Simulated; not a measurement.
# Zr4Tl: what a guessed cell relaxes into, part 2 of 2

The task: take a trial cell of Zr4Tl to zero force and stress.

DFT PBE, scalar-relativistic, plane waves, PAW.

## (4) Final relaxation

The end of the coarse run is made exact in the group found at a tolerance of 0.06 Å and reduced to its primitive cell.

File input.yaml:

```yaml
crystal:
  lattice:
    - [5.297818759, 0.0, 0.0]
    - [0.0, 5.297818759, 0.0]
    - [0.0, 0.0, 5.297818759]
  atoms:
    - { symbol: Zr, position: [0.0, 0.5, 0.5] }
    - { symbol: Zr, position: [0.5, 0.5, 0.0] }
    - { symbol: Zr, position: [0.5, 0.0, 0.5] }
    - { symbol: Zr, position: [0.0, 0.0, 0.0] }
    - { symbol: Tl, position: [0.5, 0.5, 0.5] }
basis:
  ecutwfc: 420
kpoints:
  mp_grid: { grid: [8, 8, 8] }
hamiltonian:
  xc: pbe
scf:
  occupations: { method: gaussian, width: 0.1 }
output:
  forces: true
  stress: true
  eigenvalues: true
relax:
  adjacent_minimum: "off"
  f_tol: 0.01
  max_steps: 80
  cell: { stress_tol: 0.05 }
```

On the command line:

```
> dft run input.yaml --threads 1 --pin off --max-ram 2048MiB --backend cpu --events-out ev --progress --plain --runs-dir out
```

What it wrote, shortened:

```text
Warning: RAYON_NUM_THREADS=1 ignored (pool sized by the plan → 1); use --threads N
[...]
Pseudopotentials: kind: paw
Pseudopotential: Zr, paw, valence charge 12, recommended cutoff 420 eV (normal), Zr.paw
Pseudopotential: Tl, paw, valence charge 13, recommended cutoff 420 eV (normal), Tl.paw
Functional definition: PBE
[...]
Crystal: 5 atoms, lattice volume = 148.693 Å³
Basis set: ecut = 420 eV, 2945 PW (Γ), exchange–correlation on 72×72×72 points (8 copies of the dense FFT grid, shifted against one another)
Bands: 37, of which v1, the nominal top of the filled ones, is band 31 counted from 1 (30 counted from 0)
Symmetry: 48 space group operations
Space group: Pm-3m (ITA 221), of the structure as read, at distance tolerance 5.3e-5 Å
k-points: 35 of 512
[...]
SCF iter   1: F=—  HF=-28173.605868 eV  |F-HF|=—  |Δ(HF+E_count)|=         —  Δρ=1.06e-2  dr2=6.74e-1  ethr=1.77e-3  ⟨swp⟩=4.3  Hψ=4978  notcnv=0
[...]
--- Stress (GPa, compression-positive) ---
       -0.001431       0.000000      -0.000000
        0.000000      -0.001431      -0.000000
       -0.000000      -0.000000      -0.001431
  P = ⅓ Tr σ = -0.0014 GPa (-0.014 kbar)
--- Band table (eV; the first three rows and the last of 35) ---
[...]
--- Relaxed structure (3 steps of the walk, 3 accepted, 1 SCFs on fresh bases) ---
  F+E_penalty+E_count = -28173.54967859 eV   max|allowed force component| = 1.262e-29 eV/Å   (the final SCF, on the basis selected at the relaxed cell)
  cell:  # Å, volume = 149.2780 Å³
    - [5.3047537257336534, 1.6049416203226962e-34, 0.0]
    - [1.6049416203226962e-34, 5.3047537257336534, 0.0]
    - [-6.419766481290786e-35, 0.0, 5.3047537257336534]
  atoms:
    - { symbol: Zr, position: [-6.816236662891808e-36, 0.5, 0.5] }
    - { symbol: Zr, position: [0.5, 0.5, 4.8471016267633646e-36] }
    - { symbol: Zr, position: [0.5, 1.0300090957108552e-35, 0.5] }
    - { symbol: Zr, position: [9.088315548873663e-36, -1.817663110207639e-36, -1.211775406740436e-36] }
    - { symbol: Tl, position: [0.5, 0.5, 0.5] }
```

Run time: 37 s. Hardware: 1 thread of Arm Neoverse V2, shared host; peak memory 0.47 GiB.

Step by step:

```csv
step,E - E(step 1) (eV/cell),largest force component (eV/Å),pressure (GPa),volume (Å³)
1,0.0000,0.0000,0.29,148.69
2,0.0000,0.0000,-0.23,149.75
3,-0.0004,0.0000,0.00,149.28
4,-0.0005,0.0000,0.00,149.28
```

Step 1 is the start. Step 4 repeats the geometry before it on a plane-wave basis chosen anew for that cell, so its energy need not be comparable with the rows above.

|  | before | after | change |
| --- | --- | --- | --- |
| a (Å) | 5.298 | 5.305 | +0.1 % |
| b (Å) | 5.298 | 5.305 | +0.1 % |
| c (Å) | 5.298 | 5.305 | +0.1 % |
| volume (Å³/atom) | 29.74 | 29.86 | +0.4 % |
| shortest distance (Å) | 2.649 | 2.652 | +0.1 % |
| space group (0.01 Å) | Pm-3m | Pm-3m | same |

Forces and stress were held to the start's 48 operations: a distortion of lower symmetry was not tested.

## (5) What came out

What follows sums up all 2 parts. Changes of volume or cell count from the first structure of part 1.

```
                              quantity                                                                      value
symmetry at the end (tolerance 0.05 Å)                                                space group Pm-3m (No. 221)
                     conventional cell  a = 5.305 Å, b = 5.305 Å, c = 5.305 Å, α = 90.00°, β = 90.00°, γ = 90.00°
                                volume                                                              29.86 Å³/atom
              energy over the elements                                                              +1.20 eV/atom
                       gap on the mesh                                                               none (metal)
```

What this shows: The space group Pm-3m (No. 221) is kept, and the volume per atom grows by 67.5 % from the first guess. With a positive formation energy it can't be a ground state. No finished test with a distortion of lower symmetry is shown, so the end may be a saddle point. The runs treat Tl without spin-orbit coupling.
